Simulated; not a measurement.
# NdSbO4: what a guessed cell relaxes into, part 3 of 3

The task: take a trial cell of NdSbO4 to zero force and stress.

DFT PBE, scalar-relativistic, plane waves, PAW; 4f electrons in the core of a trivalent norm-conserving potential.

## 4. Another rough relaxation

The end of the coarse run is made exact in the group found at a tolerance of 0.06 Å and reduced to its primitive cell.

input.yaml reads:

```yaml
crystal:
  lattice:
    - [3.7352149589, 0.0, 0.0]
    - [0.0, 3.7352149589, 0.0]
    - [0.0, 0.0, 5.5566129201]
  atoms:
    - { symbol: Nd, position: [0.0, 0.0, 0.0] }
    - { symbol: Sb, position: [0.5, 0.5, 0.5] }
    - { symbol: O, position: [0.5, 0.0, 0.7212799913] }
    - { symbol: O, position: [0.0, 0.5, 0.2787200087] }
    - { symbol: O, position: [0.5, 0.0, 0.2787200087] }
    - { symbol: O, position: [0.0, 0.5, 0.7212799913] }
basis:
  ecutwfc: 660
kpoints:
  mp_grid: { grid: [6, 6, 4] }
hamiltonian:
  xc: pbe
  pseudopotentials:
    kind: paw
    paw: { Nd: "pseudopotentials/pbe/nc/lanthanide_3plus/Nd.nc.paw" }
scf:
  occupations: { method: gaussian, width: 0.1 }
  lower_state_search: "off"
output:
  forces: true
  stress: true
  eigenvalues: true
relax:
  adjacent_minimum: "off"
  f_tol: 0.04
  max_steps: 70
  cell: { stress_tol: 0.4 }
```

Launch:

```sh
dft run input.yaml --threads 1 --pin off --max-ram 2560MiB --backend cpu --events-out ev --progress --plain --runs-dir out
```

The log of the run, shortened:

```text
[...]
relax step   4: F+E_penalty+E_count = -9795.76647985 eV  Δ(F+E_penalty+E_count) = +5.860e-6 eV  max|allowed force component| = 1.412e-3 eV/Å  Δτ_max = 0.0000 Å  P = -0.005 GPa  Ω = 77.422 Å³  stress off target by 1.57e-2 GPa  SCF on the basis re-selected at this cell (its energy is not [...]
SCF converged after 3 iterations
Free energy (F): -9795.766480 eV
[...]
E sigma→0 (E₀):  -9795.763967 eV
[...]
  atoms:
    - { symbol: Nd, position: [-1.953694502244611e-35, 8.593570319151554e-36, 1.3007950323641793e-20] }
    - { symbol: Sb, position: [0.5, 0.5, 0.5] }
    - { symbol: O, position: [0.5, -1.0741962898939446e-36, 0.7216448732341768] }
    - { symbol: O, position: [-3.242730050117344e-35, 0.5, 0.278355126765823] }
    - { symbol: O, position: [0.5, -1.0741962898939419e-36, 0.278355126765823] }
    - { symbol: O, position: [1.913412141373588e-35, 0.5, 0.7216448732341768] }
```

It took 37 s on 1 thread of Intel Xeon at 2.70GHz, shared host; peak memory 0.45 GiB.

## 5. Relaxation on the finer mesh

The end of the coarse run is made exact in the group found at a tolerance of 0.06 Å and reduced to its primitive cell.

input.yaml reads:

```yaml
crystal:
  lattice:
    - [3.7330412028, 0.0, 0.0]
    - [0.0, 3.7330412028, 0.0]
    - [0.0, 0.0, 5.5557144714]
  atoms:
    - { symbol: Nd, position: [0.0, 0.0, 0.0] }
    - { symbol: Sb, position: [0.5, 0.5, 0.5] }
    - { symbol: O, position: [0.5, 0.0, 0.7216448732] }
    - { symbol: O, position: [0.0, 0.5, 0.2783551268] }
    - { symbol: O, position: [0.5, 0.0, 0.2783551268] }
    - { symbol: O, position: [0.0, 0.5, 0.7216448732] }
basis:
  ecutwfc: 660
kpoints:
  mp_grid: { grid: [10, 10, 8] }
hamiltonian:
  xc: pbe
  pseudopotentials:
    kind: paw
    paw: { Nd: "pseudopotentials/pbe/nc/lanthanide_3plus/Nd.nc.paw" }
scf:
  occupations: { method: gaussian, width: 0.1 }
output:
  forces: true
  stress: true
  eigenvalues: true
  write_density: true
  write_potential: true
  elf: true
  volumetric_format: npy
relax:
  adjacent_minimum: "off"
  f_tol: 0.01
  max_steps: 80
  cell: { stress_tol: 0.05 }
```

Launch:

```sh
dft run input.yaml --threads 1 --pin off --max-ram 2560MiB --backend cpu --events-out ev --progress --plain --runs-dir out
```

The log of the run:

```text
Warning: RAYON_NUM_THREADS=1 ignored (pool sized by the plan → 1); use --threads N
Nd: read from a norm-conserving record beside PAW files; such a site has no one-centre terms, and under a hybrid no exact exchange with its core (scaled_semilocal), whatever hamiltonian.pseudopotentials.frozen_core_exchange says
[... 10 set-up lines as earlier in the session ...]
Crystal: 6 atoms, lattice volume = 77.422 Å³
Basis set: ecut = 660 eV, 2927 PW (Γ), exchange–correlation on 64×64×96 points (8 copies of the dense FFT grid, shifted against one another)
Bands: 31, of which v1, the nominal top of the filled ones, is band 25 counted from 1 (24 counted from 0)
[... 1 set-up line as earlier in the session ...]
Space group: P4/mmm (ITA 123), of the structure as read, at distance tolerance 4.3e-5 Å
k-points: 105 of 800
[... 6 set-up lines as earlier in the session ...]
Initial density: superposition of atomic densities (chi_scale 0.1, normalization cell, long waves kept (reshape's long-wave potential 0.06 eV rms))
[... 2 set-up lines as earlier in the session ...]
SCF iter   1: F=—  HF=-9798.647193 eV  |F-HF|=—  |Δ(HF+E_count)|=         —  Δρ=7.26e-2  dr2=9.35e0  ethr=3.10e-3  ⟨swp⟩=5.1  Hψ=13503  notcnv=0  defer=6
preconditioner: auto → Kerker (q_TF=auto, 2.537 Å⁻¹)  [metal: Δε(μ)=0.026 eV  Ē_g=17.236 eV  σ=0.100 eV  W_gap=0.15  n_scr=20 (ndim 8)  ℏωp=29.2 eV  f_vac=0.000  D(μ)=0.23/eV (n_scr^D=0)]
SCF iter   2: F=—  HF=-9797.127648 eV  |F-HF|=—  |Δ(HF+E_count)|=    1.52e0  Δρ=4.67e-2  dr2=4.52e0  ethr=3.10e-3  ⟨swp⟩=2.2  Hψ=5371  notcnv=0  defer=165
SCF iter   3: F=—  HF=-9795.798626 eV  |F-HF|=—  |Δ(HF+E_count)|=    1.33e0  Δρ=1.07e-2  dr2=2.29e-1  ethr=3.10e-3  ⟨swp⟩=3.3  Hψ=7147  notcnv=0  defer=154
SCF iter   4: F=—  HF=-9795.759546 eV  |F-HF|=—  |Δ(HF+E_count)|=   3.91e-2  Δρ=4.60e-3  dr2=2.22e-2  ethr=4.57e-4  ⟨swp⟩=2.9  Hψ=5977  notcnv=0  defer=128
SCF iter   5: F=—  HF=-9795.766463 eV  |F-HF|=—  |Δ(HF+E_count)|=   6.92e-3  Δρ=1.16e-3  dr2=1.53e-3  ethr=4.43e-5  ⟨swp⟩=2.0  Hψ=5213  notcnv=0  defer=128
SCF iter   6: F=—  HF=-9795.768077 eV  |F-HF|=—  |Δ(HF+E_count)|=   1.61e-3  Δρ=3.60e-4  dr2=1.40e-4  ethr=3.05e-6  ⟨swp⟩=2.0  Hψ=5392  notcnv=0  defer=128
SCF iter   7: F=—  HF=-9795.768197 eV  |F-HF|=—  |Δ(HF+E_count)|=   1.20e-4  Δρ=1.44e-4  dr2=2.84e-5  ethr=2.80e-7  ⟨swp⟩=2.4  Hψ=5241  notcnv=0  defer=128
SCF iter   8: F=—  HF=-9795.768327 eV  |F-HF|=—  |Δ(HF+E_count)|=   1.30e-4  Δρ=4.76e-5  dr2=2.86e-6  ethr=5.67e-8  ⟨swp⟩=2.0  Hψ=5606  notcnv=0  defer=128
SCF iter   9: F=—  HF=-9795.768330 eV  |F-HF|=—  |Δ(HF+E_count)|=   2.37e-6  Δρ=1.57e-5  dr2=3.79e-7  ethr=5.72e-9  ⟨swp⟩=2.0  Hψ=5428  notcnv=0  defer=128
SCF iter  10: F=-9795.768330 eV  HF=-9795.768330 eV  |F-HF|=2.82e-8  |Δ(HF+E_count)|=   1.91e-7  Δρ=6.12e-6  dr2=7.58e-8  ethr=2.00e-10  ⟨swp⟩=16.2  Hψ=27438  notcnv=0
SCF 1 converged in 10 iterations: F = -9795.768330 eV  dr2 = 7.58e-8
relax step   1: F+E_penalty+E_count = -9795.76832997 eV  Δ(F+E_penalty+E_count) = +0.000e0 eV  max|allowed force component| = 4.697e-3 eV/Å  Δτ_max = 0.0000 Å  P = +0.073 GPa  Ω = 77.422 Å³  (10 SCF iters, dr2 threshold 1.00e-7 eV, accepted)
Crystal: 6 atoms, lattice volume = 77.482 Å³
Basis set: ecut = 660 eV, 2935 PW (Γ), exchange–correlation on 64×64×96 points (8 copies of the dense FFT grid, shifted against one another)
[... 2 set-up lines as earlier in the session ...]
iter 1 solved again at ethr=3.94e-8 eV; its pass at ethr=3.10e-3 eV (dr2=1.97e-5 eV) is discarded
SCF iter   1: F=—  HF=-9795.768210 eV  |F-HF|=—  |Δ(HF+E_count)|=         —  Δρ=1.49e-4  dr2=2.00e-5  ethr=3.94e-8  ⟨swp⟩=2.0  Hψ=15890  notcnv=0
preconditioner: auto → LDOS  [metal: Δε(μ)=0.029 eV  Ē_g=17.919 eV  σ=0.100 eV  W_gap=0.16  n_scr=20 (ndim 8)  ℏωp=29.2 eV  f_vac=0.050  D(μ)=0.99/eV (n_scr^D=2)  β→1.0]
SCF iter   2: F=—  HF=-9795.768326 eV  |F-HF|=—  |Δ(HF+E_count)|=   1.15e-4  Δρ=1.20e-4  dr2=2.00e-5  ethr=3.94e-8  ⟨swp⟩=2.1  Hψ=5286  notcnv=0
SCF iter   3: F=—  HF=-9795.768316 eV  |F-HF|=—  |Δ(HF+E_count)|=   9.68e-6  Δρ=1.55e-5  dr2=2.13e-7  ethr=3.94e-8  ⟨swp⟩=2.0  Hψ=4464  notcnv=0
SCF iter   4: F=—  HF=-9795.768316 eV  |F-HF|=—  |Δ(HF+E_count)|=   2.40e-7  Δρ=3.82e-6  dr2=8.73e-9  ethr=3.86e-11  ⟨swp⟩=7.2  Hψ=24093  notcnv=0
SCF iter   5: F=-9795.768316 eV  HF=-9795.768316 eV  |F-HF|=5.44e-10  |Δ(HF+E_count)|=  4.64e-10  Δρ=1.20e-6  dr2=1.22e-9  ethr=1.75e-11  ⟨swp⟩=6.0  Hψ=21330  notcnv=0
SCF 2 converged in 5 iterations: F = -9795.768316 eV  dr2 = 1.22e-9
relax step   2: F+E_penalty+E_count = -9795.76831583 eV  Δ(F+E_penalty+E_count) = +1.414e-5 eV  max|allowed force component| = 1.334e-2 eV/Å  Δτ_max = 0.0007 Å  P = -0.048 GPa  Ω = 77.482 Å³  energy of the carried Pulay correction = -3.038e-6 eV  (5 SCF iters, dr2 threshold 1.93e-8 eV, rejected (line search))
Crystal: 6 atoms, lattice volume = 77.457 Å³
iter 1 solved again at ethr=7.84e-9 eV; its pass at ethr=3.10e-3 eV (dr2=3.92e-6 eV) is discarded
SCF iter   1: F=—  HF=-9795.768229 eV  |F-HF|=—  |Δ(HF+E_count)|=         —  Δρ=7.93e-5  dr2=4.12e-6  ethr=7.84e-9  ⟨swp⟩=2.1  Hψ=15965  notcnv=0
preconditioner: auto → LDOS  [metal: Δε(μ)=0.012 eV  Ē_g=17.920 eV  σ=0.100 eV  W_gap=0.07  n_scr=20 (ndim 8)  ℏωp=29.2 eV  f_vac=0.050  D(μ)=0.99/eV (n_scr^D=2)  β→1.0]
SCF iter   2: F=—  HF=-9795.768340 eV  |F-HF|=—  |Δ(HF+E_count)|=   1.11e-4  Δρ=4.42e-5  dr2=3.94e-6  ethr=7.84e-9  ⟨swp⟩=2.0  Hψ=5883  notcnv=0
SCF iter   3: F=—  HF=-9795.768339 eV  |F-HF|=—  |Δ(HF+E_count)|=   1.21e-6  Δρ=8.13e-6  dr2=4.86e-8  ethr=7.84e-9  ⟨swp⟩=2.0  Hψ=4471  notcnv=0
SCF iter   4: F=—  HF=-9795.768339 eV  |F-HF|=—  |Δ(HF+E_count)|=   6.07e-9  Δρ=1.89e-6  dr2=1.92e-9  ethr=9.71e-11  ⟨swp⟩=2.0  Hψ=5850  notcnv=0
SCF iter   5: F=—  HF=-9795.768339 eV  |F-HF|=—  |Δ(HF+E_count)|=  1.09e-10  Δρ=6.04e-7  dr2=2.42e-10  ethr=3.83e-12  ⟨swp⟩=2.5  Hψ=6106  notcnv=0
SCF iter   6: F=-9795.768339 eV  HF=-9795.768339 eV  |F-HF|=1.46e-11  |Δ(HF+E_count)|=  3.64e-12  Δρ=9.81e-8  dr2=6.26e-12  ethr=1.00e-12  ⟨swp⟩=7.0  Hψ=16333  notcnv=0
SCF 3 converged in 6 iterations: F = -9795.768339 eV  dr2 = 6.26e-12
relax step   3: F+E_penalty+E_count = -9795.76833889 eV  Δ(F+E_penalty+E_count) = -8.928e-6 eV  max|allowed force component| = 5.486e-4 eV/Å  Δτ_max = 0.0002 Å  P = +0.004 GPa  Ω = 77.457 Å³  energy of the carried Pulay correction = -1.763e-6 eV  (6 SCF iters, accepted)
[... 1 set-up line as earlier in the session ...]
iter 1 solved again at ethr=5.60e-8 eV; its pass at ethr=3.10e-3 eV (dr2=2.80e-5 eV) is discarded
SCF iter   1: F=—  HF=-9795.768217 eV  |F-HF|=—  |Δ(HF+E_count)|=         —  Δρ=2.33e-5  dr2=5.89e-9  ethr=5.60e-8  ⟨swp⟩=4.4  Hψ=25112  notcnv=0
preconditioner: auto → LDOS  [metal: Δε(μ)=0.011 eV  Ē_g=17.920 eV  σ=0.100 eV  W_gap=0.06  n_scr=20 (ndim 8)  ℏωp=29.2 eV  f_vac=0.050  D(μ)=0.99/eV (n_scr^D=2)  β→1.0]
SCF iter   2: F=—  HF=-9795.768341 eV  |F-HF|=—  |Δ(HF+E_count)|=   1.24e-4  Δρ=1.86e-6  dr2=9.14e-10  ethr=1.18e-11  ⟨swp⟩=3.2  Hψ=7710  notcnv=0
SCF iter   3: F=—  HF=-9795.768341 eV  |F-HF|=—  |Δ(HF+E_count)|=  1.15e-10  Δρ=7.71e-7  dr2=2.88e-10  ethr=1.83e-12  ⟨swp⟩=2.0  Hψ=5781  notcnv=0
SCF iter   4: F=-9795.768341 eV  HF=-9795.768341 eV  |F-HF|=5.46e-12  |Δ(HF+E_count)|=  3.89e-10  Δρ=9.55e-8  dr2=4.49e-12  ethr=1.00e-12  ⟨swp⟩=5.9  Hψ=18371  notcnv=0
SCF 4 converged in 4 iterations: F = -9795.768341 eV  dr2 = 4.49e-12
relax step   4: F+E_penalty+E_count = -9795.76834058 eV  Δ(F+E_penalty+E_count) = -1.683e-6 eV  max|allowed force component| = 5.490e-4 eV/Å  Δτ_max = 0.0000 Å  P = +0.004 GPa  Ω = 77.457 Å³  stress off target by 4.46e-3 GPa  SCF on the basis re-selected at this cell (its energy is not comparable with the rows above)  (4 SCF iters)
basis re-selected at this cell: Δ(F+E_penalty+E_count) = -1.683e-6 eV, ΔP = +0.000 GPa vs the last step (what re-selecting the basis moved, of the pressure what is left beyond the Pulay correction that the steps carried, after the strain that the cell walked since its last selection, with what the two solves' SCF thresholds leave and, on support functions, any second-order correction that the steps lacked; it is no measure of the basis error at this ecutwfc). This SCF's stress stands 4.46e-3 GPa from its target on what of the cell is left free (relax.cell.stress_tol is 5.00e-2 GPa) and its largest allowed force component is 5.49e-4 eV/Å (relax.f_tol is 1.00e-2 eV/Å): within both
SCF converged after 4 iterations
Free energy (F): -9795.768341 eV
Harris-Foulkes:  -9795.768341 eV  (|F-HF|=5.46e-12)
Internal energy: -9795.763385 eV  (E = F + TS)
E sigma→0 (E₀):  -9795.765863 eV
Entropy (-TS):   -0.004956 eV (-0.826 meV/atom)
Fermi energy:    10.504728 eV
--- Per-component energies (eV) ---
  E_band       = -144.456071
  E_kinetic    = 1149.336503
  E_local      = -3097.955637  (includes V_loc(G=0)·N_el)
  E_nonlocal   = 613.692218
  E_hartree    = 1245.583092
  E_xc         = -689.019300
  E_vxc        = -654.208865  (∫ρ·V_xc dr)
  E_paw        = -5212.966506  (= ΣΔE_a)
  E_vpaw       = -646.488179  (= ΣTr[D̂ρ^β])
  E_aug_tail   = 0.001646  (compensation charges beyond the density's cutoff)
  E_ewald      = -3804.435401
  E_smearing   = -0.004956  (= −TS)
  E_closure    = 0.000000  (closes the sum)
  Σ components = -9795.768341   (vs F -9795.768341, Δ=0.00e0)
--- Forces (eV/Å), atoms counted from 1 ---
  atom   1  Nd    -0.00000000     0.00000000     0.00000000
  atom   2  Sb    -0.00000000     0.00000000     0.00000000
  atom   3  O      0.00000000     0.00000000     0.00054895
  atom   4  O      0.00000000     0.00000000    -0.00054895
  atom   5  O      0.00000000     0.00000000    -0.00054895
  atom   6  O      0.00000000     0.00000000     0.00054895
  max |Σ_I F_I| component: 7.10e-30 eV/Å
--- Stress (GPa, compression-positive) ---
        0.004464       0.000000       0.000000
        0.000000       0.004464       0.000000
        0.000000       0.000000       0.003217
  P = ⅓ Tr σ = 0.0040 GPa (0.040 kbar)
--- Band table (eV; the first three rows and the last of 105) ---
  k-point 0: bands = ["-25.0179", "-18.8503", "-18.8320", "-18.8200", "-18.8200", "-18.7689", "-8.3506", "-8.1407", "-6.1249", "-6.1249", "-5.8439", "-5.2342", "-4.1020", "3.2921", "5.7046", "5.7046", "6.7972", "6.8667", "6.8667", "9.1895", "9.4407", "9.8092", "9.8092", "9.8105", "9.8105", "10.1205", "14.3482", "15.1789", "16.9818", "17.5265", "17.8538"]
  k-point 1: bands = ["-25.0178", "-18.8503", "-18.8320", "-18.8200", "-18.8200", "-18.7689", "-8.6048", "-7.8234", "-6.1243", "-6.1243", "-5.8255", "-5.2573", "-4.1991", "3.3935", "5.6091", "5.6091", "6.8994", "7.0043", "7.0043", "8.7846", "9.6104", "9.6104", "9.7818", "9.9498", "9.9893", "9.9893", "14.0815", "15.3955", "16.9848", "17.6425", "17.7185"]
  k-point 2: bands = ["-25.0177", "-18.8503", "-18.8320", "-18.8200", "-18.8200", "-18.7689", "-8.8575", "-7.3985", "-6.1227", "-6.1227", "-5.7735", "-5.3204", "-4.4507", "3.6510", "5.4305", "5.4305", "7.1961", "7.2965", "7.2965", "8.2630", "9.3984", "9.3984", "9.4974", "10.1432", "10.1432", "10.1442", "13.6388", "15.7264", "16.9923", "17.4315", "17.4315"]
  k-point 104: bands = ["-24.9211", "-18.8488", "-18.8488", "-18.8367", "-18.7821", "-18.7583", "-7.9142", "-7.9142", "-6.8636", "-6.8636", "-6.1693", "-4.1313", "-4.1313", "0.4816", "4.0450", "6.2916", "6.2916", "6.9643", "7.4613", "9.7210", "9.7210", "9.8136", "9.8712", "10.2524", "10.4718", "12.6451", "13.9846", "16.8098", "16.8098", "18.3076", "19.3024"]
--- Relaxed structure (3 steps of the walk, 2 accepted, 1 SCFs on fresh bases) ---
  F+E_penalty+E_count = -9795.76834058 eV   max|allowed force component| = 5.490e-4 eV/Å   (the final SCF, on the basis selected at the relaxed cell)
  cell:  # Å, volume = 77.4566 Å³
    - [3.7337261965302053, -1.0542933282342975e-35, 0.0]
    - [-1.0542933282342975e-35, 3.7337261965302053, 0.0]
    - [0.0, 0.0, 5.55614401647202]
  atoms:
    - { symbol: Nd, position: [-1.4778799697472415e-36, 3.358818113061912e-38, -1.6262567398948978e-21] }
    - { symbol: Sb, position: [0.5, 0.5, 0.5] }
    - { symbol: O, position: [0.5, -1.6794090565309615e-37, 0.7216119703494703] }
    - { symbol: O, position: [-4.702345358286684e-37, 0.5, 0.2783880296505297] }
    - { symbol: O, position: [0.5, 3.358818113061873e-38, 0.2783880296505297] }
    - { symbol: O, position: [5.374108980899055e-37, 0.5, 0.7216119703494703] }
```

Wall time 2.4 min (1 thread of Intel Xeon at 2.70GHz, shared host); peak memory 0.65 GiB.

Relaxation path:

| step | energy from step 1 (eV/cell) | largest force component (eV/Å) | pressure (GPa) | volume (Å³) |
| --- | --- | --- | --- | --- |
| 1 | 0.0000 | 0.0047 | 0.07 | 77.42 |
| 2 | 0.0000 | 0.0133 | -0.05 | 77.48 |
| 3 | 0.0000 | 0.0005 | 0.00 | 77.46 |
| 4 | 0.0000 | 0.0005 | 0.00 | 77.46 |

Step 1 is the start. Step 4 repeats the geometry before it on a plane-wave basis chosen anew for that cell, so its energy need not be comparable with the rows above. Step 2 was tried and not accepted.

|  | before | after | change |
| --- | --- | --- | --- |
| a (Å) | 3.733 | 3.734 | 0.0 % |
| b (Å) | 3.733 | 3.734 | 0.0 % |
| c (Å) | 5.556 | 5.556 | 0.0 % |
| volume (Å³/atom) | 12.90 | 12.91 | 0.0 % |
| shortest distance (Å) | 2.236 | 2.236 | 0.0 % |
| space group (0.01 Å) | P4/mmm | P4/mmm | same |

Forces and stress were held to the start's 16 operations: a distortion of lower symmetry was not tested.

Density in a lattice plane of the grid's cell (edges 3.73 and 5.56 Å, at 0.000 of the third edge), which holds Nd and O.

Values in e/Å³, 12 rows by 8 columns:
```
1.66 1.97 0.68 0.25 0.27 0.25 0.68 1.97
1.02 0.66 0.38 0.96 1.87 0.96 0.38 0.66
0.11 0.13 0.46 3.34 7.10 3.34 0.46 0.13
0.04 0.07 0.35 2.42 5.44 2.42 0.35 0.07
0.02 0.04 0.13 0.50 0.91 0.50 0.13 0.04
0.01 0.02 0.06 0.15 0.20 0.15 0.06 0.02
0.02 0.04 0.13 0.50 0.91 0.50 0.13 0.04
0.04 0.07 0.35 2.42 5.44 2.42 0.35 0.07
0.11 0.13 0.46 3.34 7.10 3.34 0.46 0.13
1.02 0.66 0.38 0.96 1.87 0.96 0.38 0.66
1.66 1.97 0.68 0.25 0.27 0.25 0.68 1.97
0.22 1.68 1.01 0.16 0.10 0.16 1.01 1.68
```
Columns run along the first of these edges and rows up along the second, over one cell in 8 and 12 even steps from the bottom left corner. Atoms in the plane (fractional): Nd at (1.00, 1.00), O at (0.50, 0.72), O at (0.50, 0.28).

ELF in the same plane.

Ten even steps from ' ' (0.00) to '@' (0.86):
```
::==%%@@##::....::....::##@@%%==
%%@@@@%%==..--++**++--..==%%@@@@
@@@@%%==::--##@@@@@@##--::==%%@@
++==::..--%%@@@@%%@@@@%%--..::==
      ::**@@@@##++##@@@@**::    
      --##@@@@**==**@@@@##--    
      --**@@@@%%%%%%@@@@**--    
      ..==**%%%%%%%%%%**==..    
        ..::----------::..      
                                
        ..::----------::..      
      ..==**%%%%%%%%%%**==..    
      --**@@@@%%%%%%@@@@**--    
      --##@@@@**==**@@@@##--    
      ::**@@@@##++##@@@@**::    
++==::..--%%@@@@%%@@@@%%--..::==
@@@@%%==::--##@@@@@@##--::==%%@@
%%@@@@%%==..--++**++--..==%%@@@@
::==%%@@##::....::....::##@@%%==
  ..**@@@@==          ==@@@@**..
```
Columns run along the first of these edges and rows up along the second, over one cell in 16 and 20 even steps from the bottom left corner. Atoms in the plane (fractional): Nd at (1.00, 1.00), O at (0.50, 0.72), O at (0.50, 0.28).

Both are smooth fields of the valence electrons: close to the nuclei they are not physical.

Outside the cores ELF peaks at 0.85 in the shell around O, 0.6 Å from O; 0.85 beside O, off the lines to its neighbours, 0.7 Å from O.

## 6. Results

The summary covers parts 1 to 3. Changes of volume or cell count from the first structure of part 1.

| quantity | value |
| --- | --- |
| symmetry at the end (tolerance 0.05 Å) | space group P4/mmm (No. 123) |
| conventional cell | a = 3.734 Å, b = 3.734 Å, c = 5.556 Å, α = 90.00°, β = 90.00°, γ = 90.00° |
| volume | 12.91 Å³/atom |
| energy over the elements (uncorrected; H, N, O, F and Cl as molecules) | -1.90 eV/atom |
| gap on the mesh | none (metal) |

What this shows: The space group P4/mmm (No. 123) is kept, and the volume per atom shrinks by 14.3 % from the first guess. A negative formation energy is needed for stability but isn't enough; other structures and compounds were not set against it here. No finished test with a distortion of lower symmetry is shown, so the end may be a saddle point. Spin-orbit coupling is left out for Nd, Sb. The lanthanide's 4f electrons sit in the core of its potential, so it is trivalent by construction and shows no f bands or moments.

